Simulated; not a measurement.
# BiTe3O2: what a guessed cell relaxes into, part 2 of 4

Where does this trial cell of BiTe3O2 go when cell and atoms are let free?

DFT PBE, scalar-relativistic, plane waves, PAW. The steps go on from the part before.

## (3) Coarse relaxation

The input, input.yaml:

```yaml
crystal:
  lattice:
    - [2.93051816, -5.27402726, 0.0]
    - [2.93051816, 5.27402726, 0.0]
    - [0.0, 0.0, 4.83684197]
  atoms:
    - { symbol: Bi, position: [0.0, 0.0, 0.0] }
    - { symbol: Te, position: [0.6779564, 0.3220436, 0.0] }
    - { symbol: Te, position: [0.3220436, 0.6779564, 0.0] }
    - { symbol: Te, position: [0.5, 0.5, 0.5] }
    - { symbol: O, position: [0.5, 0.0, 0.5] }
    - { symbol: O, position: [0.0, 0.5, 0.5] }
basis:
  ecutwfc: 420
kpoints:
  mp_grid: { grid: [4, 4, 4] }
hamiltonian:
  xc: pbe
scf:
  occupations: { method: gaussian, width: 0.1 }
  lower_state_search: "off"
output:
  forces: true
  stress: true
  eigenvalues: true
relax:
  adjacent_minimum: "off"
  f_tol: 0.04
  max_steps: 70
  cell: { stress_tol: 0.4 }
```

Launch:

```console
$ dft run input.yaml --threads 1 --pin off --max-ram 2560MiB --backend cpu --events-out ev --progress --plain --runs-dir out
```

Output:

```text
Warning: RAYON_NUM_THREADS=1 ignored (pool sized by the plan → 1); use --threads N
Engine: dft, x86_64-unknown-linux-gnu
Pseudopotentials: kind: paw
Pseudopotential: Bi, paw, valence charge 15, recommended cutoff 420 eV (normal), Bi.paw
Pseudopotential: Te, paw, valence charge 16, recommended cutoff 420 eV (normal), Te.paw
Pseudopotential: O, paw, valence charge 6, recommended cutoff 420 eV (normal), O.paw
Functional definition: PBE
  parameter kappa = 0.804
  parameter beta = 0.06672455060314922
  exchange = pbe_x(kappa = kappa, mu = beta*pi^2/3)
  correlation = pbe_c(beta = beta)
Crystal: 6 atoms, lattice volume = 149.513 Å³
Basis set: ecut = 420 eV, 2873 PW (Γ), exchange–correlation on 90×90×72 points (8 copies of the dense FFT grid, shifted against one another)
Bands: 45, of which v1, the nominal top of the filled ones, is band 38 counted from 1 (37 counted from 0)
Symmetry: 8 space group operations
Space group: Cmmm (ITA 65), of the structure as read, at distance tolerance 5.3e-5 Å
k-points: 21 of 64
Non-local potential: Bi, projectors of the file, l = 0: 2, l = 1: 2, l = 2: 2, l = 3: 2
Non-local potential: Te, projectors of the file, l = 0: 2, l = 1: 2, l = 2: 2, l = 3: 2
Non-local potential: O, projectors of the file, l = 0: 2, l = 1: 2, l = 2: 1
PAW form: soft (Blöchl's): semilocal exchange-correlation on the pseudo side does not see the compensation charge
PAW one-centre angular grid: Bi, 590 points (default); XC on 64 Gauss nodes
PAW one-centre angular grid: Te, 590 points (default); XC on 64 Gauss nodes
PAW one-centre angular grid: O, 110 points (default); XC on 64 Gauss nodes
Initial density: superposition of atomic densities (neutral atoms: chi_scale 0, normalization atom), corrected by the library's trained network
Initial wavefunctions: pseudopotential atomic-orbital guess
Functional: x = pbe(κ = 0.804, μ = 0.2195149727645171), c = pbe(β = 0.06672455060314922)
SCF iter   1: F=—  HF=-34462.449302 eV  |F-HF|=—  |Δ(HF+E_count)|=         —  Δρ=1.32e-2  dr2=3.86e-1  ethr=1.77e-3  ⟨swp⟩=10.2  Hψ=4057  notcnv=0
preconditioner: auto → LDOS  [metal: Δε(μ)=0.030 eV  Ē_g=7.909 eV  σ=0.100 eV  W_gap=0.17  n_scr=28 (ndim 8)  ℏωp=18.0 eV  f_vac=0.022  D(μ)=7.72/eV (n_scr^D=70)  β→1.0]
SCF iter   2: F=—  HF=-34462.419986 eV  |F-HF|=—  |Δ(HF+E_count)|=   2.93e-2  Δρ=3.95e-3  dr2=1.59e-2  ethr=5.14e-4  ⟨swp⟩=1.0  Hψ=1113  notcnv=0  defer=6
SCF iter   3: F=—  HF=-34462.420666 eV  |F-HF|=—  |Δ(HF+E_count)|=   6.80e-4  Δρ=1.88e-3  dr2=1.56e-3  ethr=2.12e-5  ⟨swp⟩=2.0  Hψ=1150  notcnv=0  defer=6
SCF iter   4: F=—  HF=-34462.420393 eV  |F-HF|=—  |Δ(HF+E_count)|=   2.73e-4  Δρ=1.97e-4  dr2=3.50e-5  ethr=2.08e-6  ⟨swp⟩=2.0  Hψ=1316  notcnv=0  defer=6
SCF iter   5: F=—  HF=-34462.420451 eV  |F-HF|=—  |Δ(HF+E_count)|=   5.82e-5  Δρ=5.46e-5  dr2=2.80e-6  ethr=4.67e-8  ⟨swp⟩=2.2  Hψ=1369  notcnv=0  defer=6
SCF iter   6: F=—  HF=-34462.420452 eV  |F-HF|=—  |Δ(HF+E_count)|=   5.23e-7  Δρ=1.76e-5  dr2=5.33e-7  ethr=3.73e-9  ⟨swp⟩=2.0  Hψ=1322  notcnv=0  defer=6
SCF iter   7: F=-34462.420452 eV  HF=-34462.420452 eV  |F-HF|=3.69e-9  |Δ(HF+E_count)|=   1.04e-7  Δρ=4.93e-6  dr2=2.79e-8  ethr=1.33e-10  ⟨swp⟩=9.7  Hψ=5014  notcnv=0
SCF 1 converged in 7 iterations: F = -34462.420452 eV  dr2 = 2.79e-8
relax step   1: F+E_penalty+E_count = -34462.42045200 eV  Δ(F+E_penalty+E_count) = +0.000e0 eV  max|allowed force component| = 1.192e0 eV/Å  Δτ_max = 0.0000 Å  P = -6.588 GPa  Ω = 149.513 Å³  (7 SCF iters, dr2 threshold 1.00e-7 eV, accepted)
Crystal: 6 atoms, lattice volume = 136.457 Å³
Basis set: ecut = 420 eV, 2687 PW (Γ), exchange–correlation on 90×90×72 points (8 copies of the dense FFT grid, shifted against one another)
Initial density: handed on by an earlier stage of this run
Initial wavefunctions: those handed on with the density
iter 1 solved again at ethr=3.70e-4 eV; its pass at ethr=3.10e-3 eV (dr2=2.78e-1 eV) is discarded
SCF iter   1: F=—  HF=-34463.434408 eV  |F-HF|=—  |Δ(HF+E_count)|=         —  Δρ=1.24e-2  dr2=2.75e-1  ethr=3.70e-4  ⟨swp⟩=1.5  Hψ=4728  notcnv=0
preconditioner: auto → Kerker (q_TF=auto, 2.469 Å⁻¹)  [metal: Δε(μ)=0.013 eV  Ē_g=8.359 eV  σ=0.100 eV  W_gap=0.07  n_scr=28 (ndim 8)  ℏωp=18.8 eV  f_vac=0.010  D(μ)=5.76/eV (n_scr^D=46)]
SCF iter   2: F=—  HF=-34463.402675 eV  |F-HF|=—  |Δ(HF+E_count)|=   3.17e-2  Δρ=6.08e-3  dr2=9.74e-2  ethr=3.66e-4  ⟨swp⟩=1.0  Hψ=946  notcnv=0
SCF iter   3: F=—  HF=-34463.387048 eV  |F-HF|=—  |Δ(HF+E_count)|=   1.56e-2  Δρ=1.40e-3  dr2=2.92e-3  ethr=1.30e-4  ⟨swp⟩=1.1  Hψ=952  notcnv=0
SCF iter   4: F=—  HF=-34463.387004 eV  |F-HF|=—  |Δ(HF+E_count)|=   4.39e-5  Δρ=2.95e-4  dr2=5.57e-5  ethr=3.89e-6  ⟨swp⟩=2.2  Hψ=1212  notcnv=0
SCF iter   5: F=—  HF=-34463.387062 eV  |F-HF|=—  |Δ(HF+E_count)|=   5.75e-5  Δρ=7.71e-5  dr2=1.07e-5  ethr=7.43e-8  ⟨swp⟩=2.0  Hψ=1411  notcnv=0
SCF iter   6: F=—  HF=-34463.387067 eV  |F-HF|=—  |Δ(HF+E_count)|=   5.01e-6  Δρ=3.61e-5  dr2=2.32e-6  ethr=1.43e-8  ⟨swp⟩=2.0  Hψ=1119  notcnv=0
SCF iter   7: F=-34463.387068 eV  HF=-34463.387068 eV  |F-HF|=2.06e-8  |Δ(HF+E_count)|=   8.10e-7  Δρ=9.19e-6  dr2=1.63e-7  ethr=8.00e-10  ⟨swp⟩=7.6  Hψ=4288  notcnv=0
SCF 2 converged in 7 iterations: F = -34463.387068 eV  dr2 = 1.63e-7
relax step   2: F+E_penalty+E_count = -34463.38706756 eV  Δ(F+E_penalty+E_count) = -9.666e-1 eV  max|allowed force component| = 9.498e-1 eV/Å  Δτ_max = 0.1738 Å  P = -3.483 GPa  Ω = 136.457 Å³  energy of the carried Pulay correction = +1.632e-2 eV  (7 SCF iters, dr2 threshold 6.00e-7 eV, accepted)
Crystal: 6 atoms, lattice volume = 129.734 Å³
Basis set: ecut = 420 eV, 2551 PW (Γ), exchange–correlation on 90×90×72 points (8 copies of the dense FFT grid, shifted against one another)
iter 1 solved again at ethr=3.19e-4 eV; its pass at ethr=3.10e-3 eV (dr2=2.39e-1 eV) is discarded
SCF iter   1: F=—  HF=-34464.176698 eV  |F-HF|=—  |Δ(HF+E_count)|=         —  Δρ=8.83e-3  dr2=2.38e-1  ethr=3.19e-4  ⟨swp⟩=1.2  Hψ=4609  notcnv=0
preconditioner: auto → Kerker (q_TF=auto, 2.490 Å⁻¹)  [metal: Δε(μ)=0.030 eV  Ē_g=8.734 eV  σ=0.100 eV  W_gap=0.17  n_scr=28 (ndim 8)  ℏωp=19.3 eV  f_vac=0.003  D(μ)=3.78/eV (n_scr^D=26)]
SCF iter   2: F=—  HF=-34464.149457 eV  |F-HF|=—  |Δ(HF+E_count)|=   2.72e-2  Δρ=5.42e-3  dr2=1.15e-1  ethr=3.18e-4  ⟨swp⟩=1.0  Hψ=945  notcnv=0
SCF iter   3: F=—  HF=-34464.125603 eV  |F-HF|=—  |Δ(HF+E_count)|=   2.39e-2  Δρ=1.30e-3  dr2=1.59e-3  ethr=1.54e-4  ⟨swp⟩=2.0  Hψ=1162  notcnv=0
SCF iter   4: F=—  HF=-34464.125725 eV  |F-HF|=—  |Δ(HF+E_count)|=   1.21e-4  Δρ=3.38e-4  dr2=2.76e-4  ethr=2.12e-6  ⟨swp⟩=2.3  Hψ=1344  notcnv=0
SCF iter   5: F=—  HF=-34464.125779 eV  |F-HF|=—  |Δ(HF+E_count)|=   5.44e-5  Δρ=1.22e-4  dr2=4.20e-5  ethr=3.68e-7  ⟨swp⟩=1.3  Hψ=951  notcnv=0
SCF iter   6: F=—  HF=-34464.125786 eV  |F-HF|=—  |Δ(HF+E_count)|=   6.55e-6  Δρ=3.62e-5  dr2=2.11e-6  ethr=5.60e-8  ⟨swp⟩=2.0  Hψ=1250  notcnv=0
SCF iter   7: F=-34464.125786 eV  HF=-34464.125786 eV  |F-HF|=3.25e-8  |Δ(HF+E_count)|=   2.08e-7  Δρ=9.96e-6  dr2=1.95e-7  ethr=8.00e-10  ⟨swp⟩=7.5  Hψ=4441  notcnv=0
SCF 3 converged in 7 iterations: F = -34464.125786 eV  dr2 = 1.95e-7
relax step   3: F+E_penalty+E_count = -34464.12578573 eV  Δ(F+E_penalty+E_count) = -7.387e-1 eV  max|allowed force component| = 7.309e-1 eV/Å  Δτ_max = 0.1260 Å  P = -0.792 GPa  Ω = 129.734 Å³  energy of the carried Pulay correction = +2.531e-2 eV  (7 SCF iters, dr2 threshold 6.00e-7 eV, accepted)
[... from here on, the SCF cycles and remarks between the steps are left out ...]
relax step   4: F+E_penalty+E_count = -34464.86610732 eV  Δ(F+E_penalty+E_count) = -7.403e-1 eV  max|allowed force component| = 1.984e-1 eV/Å  Δτ_max = 0.1043 Å  P = +1.276 GPa  Ω = 125.725 Å³  energy of the carried Pulay correction = +3.089e-2 eV  (7 SCF iters, dr2 threshold 6.00e-7 eV, accepted)
relax step   5: F+E_penalty+E_count = -34465.52337185 eV  Δ(F+E_penalty+E_count) = -6.573e-1 eV  max|allowed force component| = 3.196e-2 eV/Å  Δτ_max = 0.0683 Å  P = +3.010 GPa  Ω = 123.544 Å³  energy of the carried Pulay correction = +3.399e-2 eV  (7 SCF iters, dr2 threshold 6.00e-7 eV, accepted)
relax step   6: F+E_penalty+E_count = -34465.86442742 eV  Δ(F+E_penalty+E_count) = -3.411e-1 eV  max|allowed force component| = 1.674e-1 eV/Å  Δτ_max = 0.0210 Å  P = +2.058 GPa  Ω = 125.902 Å³  energy of the carried Pulay correction = +3.064e-2 eV  (7 SCF iters, dr2 threshold 6.00e-7 eV, accepted)
relax step   7: F+E_penalty+E_count = -34465.96646422 eV  Δ(F+E_penalty+E_count) = -1.020e-1 eV  max|allowed force component| = 1.792e-1 eV/Å  Δτ_max = 0.0496 Å  P = -0.191 GPa  Ω = 130.807 Å³  energy of the carried Pulay correction = +2.385e-2 eV  (6 SCF iters, dr2 threshold 6.00e-7 eV, accepted)
relax step   8: F+E_penalty+E_count = -34465.98891399 eV  Δ(F+E_penalty+E_count) = -2.245e-2 eV  max|allowed force component| = 1.116e-1 eV/Å  Δτ_max = 0.0877 Å  P = -0.249 GPa  Ω = 132.581 Å³  energy of the carried Pulay correction = +2.145e-2 eV  (6 SCF iters, dr2 threshold 6.00e-7 eV, accepted)
relax step   9: F+E_penalty+E_count = -34466.00955247 eV  Δ(F+E_penalty+E_count) = -2.064e-2 eV  max|allowed force component| = 1.224e-2 eV/Å  Δτ_max = 0.0255 Å  P = +0.762 GPa  Ω = 132.358 Å³  energy of the carried Pulay correction = +2.175e-2 eV  (6 SCF iters, dr2 threshold 6.00e-7 eV, accepted)
relax step  10: F+E_penalty+E_count = -34466.01317636 eV  Δ(F+E_penalty+E_count) = -3.624e-3 eV  max|allowed force component| = 1.811e-2 eV/Å  Δτ_max = 0.0069 Å  P = +0.113 GPa  Ω = 133.591 Å³  energy of the carried Pulay correction = +2.010e-2 eV  (6 SCF iters, dr2 threshold 6.00e-7 eV, accepted)
relax step  11: F+E_penalty+E_count = -34466.01992437 eV  Δ(F+E_penalty+E_count) = -6.748e-3 eV  max|allowed force component| = 9.315e-3 eV/Å  Δτ_max = 0.0231 Å  P = -0.271 GPa  Ω = 134.873 Å³  energy of the carried Pulay correction = +1.840e-2 eV  (6 SCF iters, dr2 threshold 6.00e-7 eV, accepted)
relax step  12: F+E_penalty+E_count = -34465.99781093 eV  Δ(F+E_penalty+E_count) = +2.211e-2 eV  max|allowed force component| = 2.651e-1 eV/Å  Δτ_max = 0.0635 Å  P = -0.550 GPa  Ω = 137.497 Å³  energy of the carried Pulay correction = +1.496e-2 eV  (8 SCF iters, dr2 threshold 6.00e-7 eV, rejected (line search))
relax step  13: F+E_penalty+E_count = -34466.03209057 eV  Δ(F+E_penalty+E_count) = -1.217e-2 eV  max|allowed force component| = 7.660e-3 eV/Å  Δτ_max = 0.0008 Å  P = -0.365 GPa  Ω = 135.299 Å³  energy of the carried Pulay correction = +1.783e-2 eV  (10 SCF iters, accepted)
relax step  14: F+E_penalty+E_count = -34466.03300502 eV  Δ(F+E_penalty+E_count) = -9.145e-4 eV  max|allowed force component| = 3.761e-2 eV/Å  Δτ_max = 0.0076 Å  P = +0.049 GPa  Ω = 135.340 Å³  energy of the carried Pulay correction = +1.778e-2 eV  (7 SCF iters, dr2 threshold 6.00e-7 eV, accepted)
relax step  15: F+E_penalty+E_count = -34466.17857849 eV  Δ(F+E_penalty+E_count) = -1.456e-1 eV  max|allowed force component| = 3.983e-2 eV/Å  Δτ_max = 0.0000 Å  P = +1.292 GPa  Ω = 135.340 Å³  stress off target by 2.99e0 GPa  SCF on the basis re-selected at this cell (its energy is not comparable with the rows above)  (7 SCF iters)
relax step  16: F+E_penalty+E_count = -34466.21410235 eV  Δ(F+E_penalty+E_count) = -3.552e-2 eV  max|allowed force component| = 1.788e-2 eV/Å  Δτ_max = 0.0150 Å  P = +0.598 GPa  Ω = 138.212 Å³  energy of the carried Pulay correction = -4.188e-3 eV  (6 SCF iters, dr2 threshold 6.00e-7 eV, accepted)
relax step  17: F+E_penalty+E_count = -34466.22428773 eV  Δ(F+E_penalty+E_count) = -1.019e-2 eV  max|allowed force component| = 4.055e-2 eV/Å  Δτ_max = 0.0355 Å  P = +0.113 GPa  Ω = 140.857 Å³  energy of the carried Pulay correction = -7.893e-3 eV  (6 SCF iters, dr2 threshold 6.00e-7 eV, accepted)
relax step  18: F+E_penalty+E_count = -34466.19159948 eV  Δ(F+E_penalty+E_count) = +3.269e-2 eV  max|allowed force component| = 9.530e-2 eV/Å  Δτ_max = 0.0037 Å  P = -0.470 GPa  Ω = 143.768 Å³  energy of the carried Pulay correction = -1.200e-2 eV  (7 SCF iters, dr2 threshold 1.03e-7 eV, rejected (line search))
relax step  19: F+E_penalty+E_count = -34466.22631608 eV  Δ(F+E_penalty+E_count) = -2.028e-3 eV  max|allowed force component| = 1.547e-2 eV/Å  Δτ_max = 0.0073 Å  P = -0.051 GPa  Ω = 141.357 Å³  energy of the carried Pulay correction = -8.595e-3 eV  (8 SCF iters, accepted)
Basis set: ecut = 420 eV, 2753 PW (Γ), exchange–correlation on 100×100×48 points (8 copies of the dense FFT grid, shifted against one another)
iter 1 solved again at ethr=2.37e-7 eV; its pass at ethr=3.10e-3 eV (dr2=1.78e-4 eV) is discarded
SCF iter   1: F=—  HF=-34466.238578 eV  |F-HF|=—  |Δ(HF+E_count)|=         —  Δρ=5.08e-4  dr2=3.81e-5  ethr=2.37e-7  ⟨swp⟩=3.5  Hψ=6413  notcnv=0
preconditioner: auto → Kerker (q_TF=auto, 2.455 Å⁻¹)  [metal: Δε(μ)=0.095 eV  Ē_g=7.841 eV  σ=0.100 eV  W_gap=0.49  n_scr=32 (ndim 8)  ℏωp=17.4 eV  f_vac=0.000  D(μ)=2.38/eV (n_scr^D=6)]
SCF iter   2: F=—  HF=-34466.239969 eV  |F-HF|=—  |Δ(HF+E_count)|=   1.39e-3  Δρ=2.51e-4  dr2=6.74e-6  ethr=5.08e-8  ⟨swp⟩=2.0  Hψ=1271  notcnv=0
SCF iter   3: F=—  HF=-34466.240470 eV  |F-HF|=—  |Δ(HF+E_count)|=   5.01e-4  Δρ=3.37e-5  dr2=4.05e-7  ethr=8.99e-9  ⟨swp⟩=2.0  Hψ=1309  notcnv=0
SCF iter   4: F=—  HF=-34466.240476 eV  |F-HF|=—  |Δ(HF+E_count)|=   6.35e-6  Δρ=1.78e-6  dr2=6.53e-9  ethr=5.40e-10  ⟨swp⟩=2.0  Hψ=1296  notcnv=0
iter 5 did not close the SCF: its close was put off for the readings that it lacked (scf_convergence_deferred on its scf_iter line)
SCF iter   5: F=-34466.240476 eV  HF=-34466.240476 eV  |F-HF|=4.37e-10  |Δ(HF+E_count)|=   3.33e-9  Δρ=5.32e-7  dr2=9.19e-10  ethr=8.70e-12  ⟨swp⟩=2.0  Hψ=1703  notcnv=0
SCF iter   6: F=-34466.240476 eV  HF=-34466.240476 eV  |F-HF|=7.28e-12  |Δ(HF+E_count)|=  1.67e-10  Δρ=2.01e-7  dr2=1.41e-10  ethr=1.22e-12  ⟨swp⟩=3.0  Hψ=3619  notcnv=0
SCF 20 converged in 6 iterations: F = -34466.240476 eV  dr2 = 1.41e-10
relax step  20: F+E_penalty+E_count = -34466.24047618 eV  Δ(F+E_penalty+E_count) = -1.416e-2 eV  max|allowed force component| = 1.544e-2 eV/Å  Δτ_max = 0.0000 Å  P = +0.092 GPa  Ω = 141.357 Å³  stress off target by 2.61e-1 GPa  SCF on the basis re-selected at this cell (its energy is not comparable with the rows above)  (6 SCF iters)
basis re-selected at this cell: Δ(F+E_penalty+E_count) = -1.416e-2 eV, ΔP = +0.143 GPa vs the last step (what re-selecting the basis moved, of the pressure what is left beyond the Pulay correction that the steps carried, after the strain that the cell walked since its last selection, with what the two solves' SCF thresholds leave and, on support functions, any second-order correction that the steps lacked; it is no measure of the basis error at this ecutwfc). The dense FFT grid was sized anew with the basis: this SCF ran on 50×50×24 points, the steps before it on 48×48×24, so part of this shift can come from that change (see relax.cell in the input reference). This SCF's stress stands 2.61e-1 GPa from its target on what of the cell is left free (relax.cell.stress_tol is 4.00e-1 GPa) and its largest allowed force component is 1.54e-2 eV/Å (relax.f_tol is 4.00e-2 eV/Å): within both
SCF converged after 6 iterations
Free energy (F): -34466.240476 eV
Harris-Foulkes:  -34466.240476 eV  (|F-HF|=7.28e-12)
Internal energy: -34466.228619 eV  (E = F + TS)
E sigma→0 (E₀):  -34466.234547 eV
Entropy (-TS):   -0.011858 eV (-1.976 meV/atom)
Fermi energy:    9.809446 eV
--- Per-component energies (eV) ---
  E_band       = -866.383709
  E_kinetic    = 1187.405175
  E_local      = -5893.082143  (includes V_loc(G=0)·N_el)
  E_nonlocal   = -276.182337
  E_hartree    = 3124.768418
  E_xc         = -670.215588
  E_vxc        = -642.642921  (∫ρ·V_xc dr)
  E_paw        = -24961.971421  (= ΣΔE_a)
  E_vpaw       = -1491.422170  (= ΣTr[D̂ρ^β])
  E_aug_tail   = 0.003548  (compensation charges beyond the density's cutoff)
  E_ewald      = -6976.954270
  E_smearing   = -0.011858  (= −TS)
  E_closure    = 0.000000  (closes the sum)
  Σ components = -34466.240476   (vs F -34466.240476, Δ=0.00e0)
--- Forces (eV/Å), atoms counted from 1 ---
  atom   1  Bi    -0.00000000     0.00000000     0.00000000
  atom   2  Te     0.00000000    -0.01544046     0.00000000
  atom   3  Te    -0.00000000     0.01544046    -0.00000000
  atom   4  Te     0.00000000    -0.00000000     0.00000000
  atom   5  O      0.00000000     0.00000000     0.00000000
  atom   6  O      0.00000000     0.00000000     0.00000000
  max |Σ_I F_I| component: 7.10e-30 eV/Å
--- Stress (GPa, compression-positive) ---
        0.185750      -0.000000       0.000000
       -0.000000       0.260872      -0.000000
        0.000000      -0.000000      -0.170051
  P = ⅓ Tr σ = 0.0922 GPa (0.922 kbar)
--- Band table (eV; the first three rows and the last of 21) ---
  k-point 0: bands = ["-28.6126", "-28.5623", "-28.5614", "-28.5368", "-28.3099", "-28.3083", "-28.2960", "-28.2766", "-28.2273", "-28.1994", "-26.9219", "-26.9015", "-26.8506", "-26.8031", "-26.7945", "-13.1519", "-13.1100", "-13.1096", "-13.0543", "-13.0431", "-9.9866", "-9.1169", "-2.5547", "-2.1975", "-0.4240", "-0.1962", "3.5224", "3.6723", "4.8853", "5.3147", "5.4437", "6.8585", "6.9752", "7.5359", "8.1498", "8.3090", "9.5667", "10.6295", "11.1789", "11.9071", "12.8444", "13.7354", "14.4113", "14.6044", "14.9949"]
  k-point 1: bands = ["-28.6035", "-28.5689", "-28.5515", "-28.5414", "-28.3131", "-28.3113", "-28.2956", "-28.2764", "-28.2220", "-28.1963", "-26.9103", "-26.9046", "-26.8537", "-26.8029", "-26.7935", "-13.1076", "-13.1072", "-13.0789", "-13.0711", "-13.0685", "-9.6657", "-8.8956", "-2.3749", "-1.8544", "-1.0878", "0.0196", "2.7267", "4.1747", "4.5520", "5.3473", "5.5085", "5.9891", "7.3372", "7.6723", "7.9110", "9.1110", "9.2510", "10.0033", "10.0240", "11.6592", "11.6693", "11.7666", "13.1215", "13.2374", "15.7423"]
  k-point 2: bands = ["-28.5945", "-28.5764", "-28.5461", "-28.5410", "-28.3163", "-28.3143", "-28.2952", "-28.2761", "-28.2165", "-28.1930", "-26.9078", "-26.8988", "-26.8568", "-26.8026", "-26.7923", "-13.1052", "-13.1041", "-13.1033", "-13.0938", "-12.9907", "-9.2710", "-8.6529", "-3.4173", "-0.4902", "-0.0577", "0.0775", "1.4198", "1.8186", "5.9112", "5.9308", "6.0970", "6.2204", "6.5284", "7.0153", "8.2159", "8.7023", "8.7862", "9.3306", "9.4338", "9.7344", "11.9540", "12.1480", "12.3058", "13.5855", "16.3483"]
  k-point 20: bands = ["-28.5945", "-28.5764", "-28.5461", "-28.5410", "-28.3163", "-28.3143", "-28.2952", "-28.2761", "-28.2165", "-28.1931", "-26.9078", "-26.8988", "-26.8568", "-26.8026", "-26.7923", "-13.1052", "-13.1040", "-13.1034", "-13.0938", "-12.9906", "-9.2700", "-8.6530", "-3.3735", "-0.7620", "-0.1088", "0.2265", "1.4115", "1.8723", "5.9324", "6.0835", "6.1418", "6.6333", "7.4076", "7.5692", "7.7001", "8.1761", "8.2364", "8.5696", "9.4468", "9.9226", "11.5004", "11.9658", "12.4381", "13.7625", "14.5472"]
--- Relaxed structure (18 steps of the walk, 16 accepted, 2 SCFs on fresh bases) ---
  F+E_penalty+E_count = -34466.24047618 eV   max|allowed force component| = 1.544e-2 eV/Å   (the final SCF, on the basis selected at the relaxed cell)
  cell:  # Å, volume = 141.3571 Å³
    - [3.1448276380518716, -6.511488427397489, 4.0946177095739264e-33]
    - [3.1448276380518716, 6.511488427397489, -4.7326508824009104e-33]
    - [-5.265392432479963e-34, -4.0477704324689716e-33, 3.451521064975928]
  atoms:
    - { symbol: Bi, position: [-2.8780341220301315e-19, 2.878034122030112e-19, -1.4836824602749686e-67] }
    - { symbol: Te, position: [0.7477557378798216, 0.25224426212017836, 8.552847072295026e-50] }
    - { symbol: Te, position: [0.2522442621201783, 0.7477557378798216, -1.7105694144590052e-49] }
    - { symbol: Te, position: [0.5, 0.5, 0.5000000000000001] }
    - { symbol: O, position: [0.5, 1.9726636059505055e-34, 0.5000000000000001] }
    - { symbol: O, position: [-1.1355124106402087e-34, 0.5, 0.5000000000000001] }
```

It took 5.6 min on 1 thread of Intel Xeon at 2.50GHz (Skylake/Cascade Lake), shared host; peak memory 0.51 GiB.

Relaxation path:

```csv
step,energy from step 1 (eV/cell),largest force component (eV/Å),pressure (GPa),volume (Å³)
1,0.0000,1.1922,-6.59,149.51
2,-0.9666,0.9498,-3.48,136.46
3,-1.7053,0.7309,-0.79,129.73
4,-2.4457,0.1984,1.28,125.73
5,-3.1029,0.0320,3.01,123.54
6,-3.4440,0.1674,2.06,125.90
7,-3.5460,0.1792,-0.19,130.81
8,-3.5685,0.1116,-0.25,132.58
9,-3.5891,0.0122,0.76,132.36
10,-3.5927,0.0181,0.11,133.59
11,-3.5995,0.0093,-0.27,134.87
12,-3.5774,0.2651,-0.55,137.50
13,-3.6116,0.0077,-0.37,135.30
14,-3.6126,0.0376,0.05,135.34
15,-3.7581,0.0398,1.29,135.34
16,-3.7936,0.0179,0.60,138.21
17,-3.8038,0.0406,0.11,140.86
18,-3.7711,0.0953,-0.47,143.77
19,-3.8059,0.0155,-0.05,141.36
20,-3.8200,0.0154,0.09,141.36
```

Step 1 is the start. Steps 15, 20 each repeat the geometry before them on a plane-wave basis chosen anew, so the energy can jump there without any move. Steps 12, 18 were tried and not accepted.

Lengths and angles in the start's conventional setting:

|  | before | after | change |
| --- | --- | --- | --- |
| a (Å) | 5.861 | 6.290 | +7.3 % |
| b (Å) | 10.548 | 13.023 | +23.5 % |
| c (Å) | 4.837 | 3.452 | -28.6 % |
| volume (Å³/atom) | 24.92 | 23.56 | -5.5 % |
| shortest distance (Å) | 2.928 | 2.335 | -20.3 % |
| space group (0.01 Å) | Cmmm | Cmmm | same |

The run keeps the 8 symmetry operations of the start, so it could not have lowered the symmetry.

[end of part 2 of 4]
